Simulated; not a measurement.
# CH₅ClGaNO: single points with varied inputs

Aim: run CH₅ClGaNO under a spread of inputs, and see what each costs and gives.

Program: an electronic-structure code, Gaussian basis. Level of theory: the settings change from run to run. These are calculated values, not measurements.

**1. The relaxed structure**

The structure was relaxed beforehand with PBE0-D4 in a triple-zeta def2 set.

SMILES `C[O][Ga]([NH2])[Cl]`, 10 atoms, charge 0, spin multiplicity 1.

Atoms are counted from 1 here; the program's logs count them from 0.

Bond lengths: C1–O2 1.407 Å, C1–H6 1.098 Å, C1–H7 1.098 Å, C1–H8 1.093 Å, O2–Ga3 1.773 Å, Ga3–N4 1.803 Å, Ga3–Cl5 2.125 Å, N4–H9 1.005 Å, N4–H10 1.006 Å. Angles: O2–C1–H6 112.8°, O2–C1–H7 112.1°, O2–C1–H8 108.3°, H6–C1–H7 108.1°, H6–C1–H8 107.6°, H7–C1–H8 107.7°, C1–O2–Ga3 121.3°, O2–Ga3–N4 123.1°, O2–Ga3–Cl5 116.3°, N4–Ga3–Cl5 120.5°, Ga3–N4–H9 122.5°, Ga3–N4–H10 121.4°, H9–N4–H10 112.4°.

Coordinates:

```
C    -0.1689   -0.7137   -1.5687
O    -0.3151   -1.2820   -0.2899
Ga   -0.0818   -0.3181    1.1796
N     0.2864    1.4465    1.1513
Cl   -0.3632   -1.3327    3.0253
H    -0.7558    0.2055   -1.6947
H     0.8789   -0.4843   -1.8014
H    -0.5234   -1.4373   -2.3078
H     0.5946    1.9202    0.3197
H     0.5314    1.9446    1.9898
```

**2. B2PLYP/6-31G**

This run has atoms shaken by 0.08 Å.

Contents of in.yaml:

```yaml
crystal:
  periodic: [false, false, false]
  atoms:
    - {symbol: C, position_ang: [-0.167898, -0.614218, -1.765523]}
    - {symbol: O, position_ang: [-0.324844, -1.290441, -0.297177]}
    - {symbol: Ga, position_ang: [-0.122579, -0.316560, 1.098311]}
    - {symbol: N, position_ang: [0.297679, 1.302914, 1.106885]}
    - {symbol: Cl, position_ang: [-0.363502, -1.326799, 3.082359]}
    - {symbol: H, position_ang: [-0.720141, 0.102565, -1.725344]}
    - {symbol: H, position_ang: [0.854822, -0.414997, -1.808933]}
    - {symbol: H, position_ang: [-0.508848, -1.566381, -2.400111]}
    - {symbol: H, position_ang: [0.609227, 1.896591, 0.395918]}
    - {symbol: H, position_ang: [0.559116, 1.836985, 1.879981]}
basis:
  gaussian: {orbitals: 6-31G}
hamiltonian: {xc: {name: B2PLYP}}
```

Launch:

```
$ dft run in.yaml --threads 4 --pin off --events-out ev --progress --plain --max-ram 10444MiB
```

Standard output:

```text
Functional definition: B2PLYP
  name "B2PLYP"
  cite "Grimme, J. Chem. Phys. 124, 034108 (2006) doi:10.1063/1.2148954"
  cite "Becke, Phys. Rev. A 38, 3098 (1988) doi:10.1103/PhysRevA.38.3098"
  cite "Lee, Yang & Parr, Phys. Rev. B 37, 785 (1988) doi:10.1103/PhysRevB.37.785"
  parameter a = 0.53
  parameter c = 0.27
  exchange = (1 - a)*b88_x + a*exact_x
  correlation = (1 - c)*lyp_c + c*(mp2_os + mp2_ss)
896 factors; integrals over basis functions are off by at most 3.1e-4 eV
mean field evaluation 1: about -69512.0358 eV, gradient 6.1e1 eV
mean field evaluation 2: about -69512.2611 eV, gradient 6.1e1 eV
mean field evaluation 4: about -69519.2218 eV, gradient 8.8e0 eV
mean field evaluation 8: about -69519.3858 eV, gradient 6.8e-1 eV
mean field evaluation 16: about -69519.3870 eV, gradient 8.0e-5 eV
mean field -69519.38695380 eV, -2554.7903486192 hartree, gradient 3.4e-6 eV, S^2 0.000000; 0 other end points of the search recorded, 0 dependent functions left out
17 core orbitals not correlated: weight in the atoms' cores, before any rotation towards them, 1.000 or more for the frozen orbitals, at most 0.000 for the correlated occupied ones
reference -69519.38712326 eV, -2554.7903548468 hartree; 20, 20 occupied and 42, 42 virtual orbitals, 896 factors
second order -19.51029306 eV of doubles, -0.00000000 eV of singles
Total energy: -69524.65490239 eV, -2554.9839421591 hartree
```

It took 1.5 s on 4 threads of Arm Neoverse V2, shared host.

**3. PBE/cc-pVDZ**

This run has unrestricted orbitals, atoms shaken by 0.15 Å, D3(BJ) dispersion, the search for lower states set to full.

Contents of in.yaml:

```yaml
crystal:
  periodic: [false, false, false]
  atoms:
    - {symbol: C, position_ang: [-0.091843, -0.667151, -1.391982]}
    - {symbol: O, position_ang: [-0.474168, -1.180423, -0.221722]}
    - {symbol: Ga, position_ang: [0.100754, -0.264183, 1.353821]}
    - {symbol: N, position_ang: [0.159796, 1.443985, 0.978416]}
    - {symbol: Cl, position_ang: [-0.237757, -1.240532, 3.074838]}
    - {symbol: H, position_ang: [-0.678976, 0.188291, -1.731166]}
    - {symbol: H, position_ang: [1.011860, -0.404125, -1.924331]}
    - {symbol: H, position_ang: [-0.575227, -1.258376, -2.287531]}
    - {symbol: H, position_ang: [0.523237, 1.980006, 0.170457]}
    - {symbol: H, position_ang: [0.669311, 1.942329, 1.995956]}
basis:
  gaussian: {orbitals: cc-pVDZ}
magnetization: {spin_polarized: true, initial_magnetization: 0}
hamiltonian: {xc: {name: PBE}, dispersion: d3bj}
scf: {lower_state_search: full}
```

The command is unchanged.

Standard output:

```text
Functional definition: PBE
  name "PBE"
  cite "Perdew, Burke & Ernzerhof, Phys. Rev. Lett. 77, 3865 (1996) doi:10.1103/PhysRevLett.77.3865"
  parent pbe
  parameter kappa = 0.804
  parameter beta = 0.06672455060314922
  exchange = pbe_x(kappa = kappa, mu = beta*pi^2/3)
  correlation = pbe_c(beta = beta)
1445 factors; their error is unknown
mean field evaluation 1: about -69522.0093 eV, gradient 5.9e1 eV
mean field evaluation 2: about -69398.1514 eV, gradient 1.5e2 eV
mean field evaluation 4: about -69535.7850 eV, gradient 1.9e1 eV
mean field evaluation 8: about -69537.2155 eV, gradient 1.1e-1 eV
mean field evaluation 16: about -69537.1566 eV, gradient 4.7e-4 eV
mean field evaluation 32: about -69513.6145 eV, gradient 3.2e1 eV
mean field -69537.15659122 eV, -2555.4433707499 hartree, gradient 2.1e-5 eV, S^2 0.000000; 2 other end points of the search recorded, 0 dependent functions left out
reference -69537.15663101 eV, -2555.4433722118 hartree; 37, 37 occupied and 75, 75 virtual orbitals, 1445 factors
Total energy: -69537.34728522 eV, -2555.4503786248 hartree
```

Run time: 3.4 s. Hardware: 4 threads of Arm Neoverse V2, shared host.

⟨S²⟩ 0.000.

**4. HSE06/def2-mTZVP**

Options: unrestricted orbitals, coordinates scaled by 1.05, D3(BJ) with three-body dispersion.

Contents of in.yaml:

```yaml
crystal:
  periodic: [false, false, false]
  atoms:
    - {symbol: C, position_ang: [-0.177323, -0.749429, -1.647097]}
    - {symbol: O, position_ang: [-0.330807, -1.346067, -0.304347]}
    - {symbol: Ga, position_ang: [-0.085915, -0.333979, 1.238529]}
    - {symbol: N, position_ang: [0.300721, 1.518876, 1.208873]}
    - {symbol: Cl, position_ang: [-0.381322, -1.399299, 3.176512]}
    - {symbol: H, position_ang: [-0.793570, 0.215786, -1.779479]}
    - {symbol: H, position_ang: [0.922809, -0.508497, -1.891466]}
    - {symbol: H, position_ang: [-0.549596, -1.509190, -2.423231]}
    - {symbol: H, position_ang: [0.624279, 2.016250, 0.335721]}
    - {symbol: H, position_ang: [0.557979, 2.041789, 2.089239]}
basis:
  gaussian: {orbitals: def2-mTZVP}
magnetization: {spin_polarized: true, initial_magnetization: 0}
hamiltonian: {xc: {name: HSE06}, dispersion: d3bjatm}
output: {forces: true}
```

Launched as before.

Standard output, cut to the lines that bear on the results:

```text
Functional definition: HSE06
  name "HSE06"
  cite "Heyd, Scuseria & Ernzerhof, J. Chem. Phys. 118, 8207 (2003) doi:10.1063/1.1564060"
  cite "Krukau, Vydrov, Izmaylov & Scuseria, J. Chem. Phys. 125, 224106 (2006) doi:10.1063/1.2404663"
  cite "Heyd & Scuseria, J. Chem. Phys. 120, 7274 (2004) doi:10.1063/1.1668634"
  cite "Ernzerhof & Perdew, J. Chem. Phys. 109, 3313 (1998) doi:10.1063/1.476928"
  cite "Perdew, Burke & Ernzerhof, Phys. Rev. Lett. 77, 3865 (1996) doi:10.1103/PhysRevLett.77.3865"
  parent pbe
[...]
  # The whole range is PBE's own exchange, as in plane waves. The composition of these papers is wPBEh.
[...]
1238 factors; integrals over basis functions are off by at most 1.1e-3 eV
124 factors; integrals over basis functions are off by at most 3.2e-7 eV
[...]
Atom 0 at    -0.177323    -0.749429    -1.647097 Å, force     0.022687     0.086103     0.147747 eV/Å
Atom 1 at    -0.330807    -1.346067    -0.304347 Å, force     0.357154     1.521066    -0.478804 eV/Å
Atom 2 at    -0.085915    -0.333979     1.238529 Å, force     0.076133     0.293957    -0.531180 eV/Å
Atom 3 at     0.300721     1.518876     1.208873 Å, force     0.455009     0.101052     0.086893 eV/Å
Atom 4 at    -0.381322    -1.399299     3.176512 Å, force     0.170524     0.647355    -1.162313 eV/Å
Atom 5 at    -0.793570     0.215786    -1.779479 Å, force     0.844747    -1.376504     0.265375 eV/Å
Atom 6 at     0.922809    -0.508497    -1.891466 Å, force    -1.537071    -0.368296     0.432611 eV/Å
Atom 7 at    -0.549596    -1.509190    -2.423231 Å, force     0.502751     0.992635     1.251932 eV/Å
Atom 8 at     0.624279     2.016250     0.335721 Å, force    -0.503411    -0.934041     1.570885 eV/Å
Atom 9 at     0.557979     2.041789     2.089239 Å, force    -0.388523    -0.963328    -1.583146 eV/Å
Dipole moment:     0.260845     0.600764    -0.396158 e Å
```

Run time: 3.8 s. Hardware: 4 threads of Arm Neoverse V2, shared host.

Largest force 1.896 eV/Å, dipole 3.68 D, ⟨S²⟩ 0.000.

**5. PBE/cc-pVDZ**

Options: coordinates scaled by 1.12.

Contents of in.yaml:

```yaml
crystal:
  periodic: [false, false, false]
  atoms:
    - {symbol: C, position_ang: [-0.189144, -0.799391, -1.756904]}
    - {symbol: O, position_ang: [-0.352861, -1.435804, -0.324636]}
    - {symbol: Ga, position_ang: [-0.091642, -0.356244, 1.321098]}
    - {symbol: N, position_ang: [0.320769, 1.620134, 1.289465]}
    - {symbol: Cl, position_ang: [-0.406744, -1.492586, 3.388279]}
    - {symbol: H, position_ang: [-0.846475, 0.230172, -1.898111]}
    - {symbol: H, position_ang: [0.984329, -0.542397, -2.017564]}
    - {symbol: H, position_ang: [-0.586235, -1.609802, -2.584780]}
    - {symbol: H, position_ang: [0.665898, 2.150667, 0.358103]}
    - {symbol: H, position_ang: [0.595178, 2.177908, 2.228521]}
basis:
  gaussian: {orbitals: cc-pVDZ}
hamiltonian: {xc: {name: PBE}}
output: {forces: true}
```

The command is unchanged.

Standard output, cut to the lines that bear on the results:

```text
Functional definition: PBE
  name "PBE"
  cite "Perdew, Burke & Ernzerhof, Phys. Rev. Lett. 77, 3865 (1996) doi:10.1103/PhysRevLett.77.3865"
  parent pbe
[...]
1445 factors; their error is unknown
[...]
mean field -69537.24726177 eV, -2555.4467028308 hartree, gradient 8.0e-6 eV, S^2 0.000000; 0 other end points of the search recorded, 0 dependent functions left out
[...]
reference -69537.24730488 eV, -2555.4467044151 hartree; 37, 37 occupied and 75, 75 virtual orbitals, 1445 factors
Total energy: -69537.24730488 eV, -2555.4467044151 hartree
Atom 0 at    -0.189144    -0.799391    -1.756904 Å, force     0.080455     0.334690     0.133592 eV/Å
Atom 1 at    -0.352861    -1.435804    -0.324636 Å, force     0.446369     2.019290    -1.035867 eV/Å
Atom 2 at    -0.091642    -0.356244     1.321098 Å, force     0.314753     0.689488    -0.634304 eV/Å
Atom 3 at     0.320769     1.620134     1.289465 Å, force     0.600431     0.551404     0.138609 eV/Å
Atom 4 at    -0.406744    -1.492586     3.388279 Å, force     0.239296     0.992875    -1.791762 eV/Å
Atom 5 at    -0.846475     0.230172    -1.898111 Å, force     1.405218    -2.270137     0.406429 eV/Å
Atom 6 at     0.984329    -0.542397    -2.017564 Å, force    -2.535884    -0.600786     0.688663 eV/Å
Atom 7 at    -0.586235    -1.609802    -2.584780 Å, force     0.816918     1.609660     2.101304 eV/Å
Atom 8 at     0.665898     2.150667     0.358103 Å, force    -0.777228    -1.639083     2.666277 eV/Å
Atom 9 at     0.595178     2.177908     2.228521 Å, force    -0.590329    -1.687400    -2.672939 eV/Å
Dipole moment:     0.241976     0.647399    -0.491829 e Å
```

Wall time 1.1 s (4 threads of Arm Neoverse V2, shared host).

Largest force 3.225 eV/Å, dipole 4.07 D.

(Part 1 of 2 ends here.)
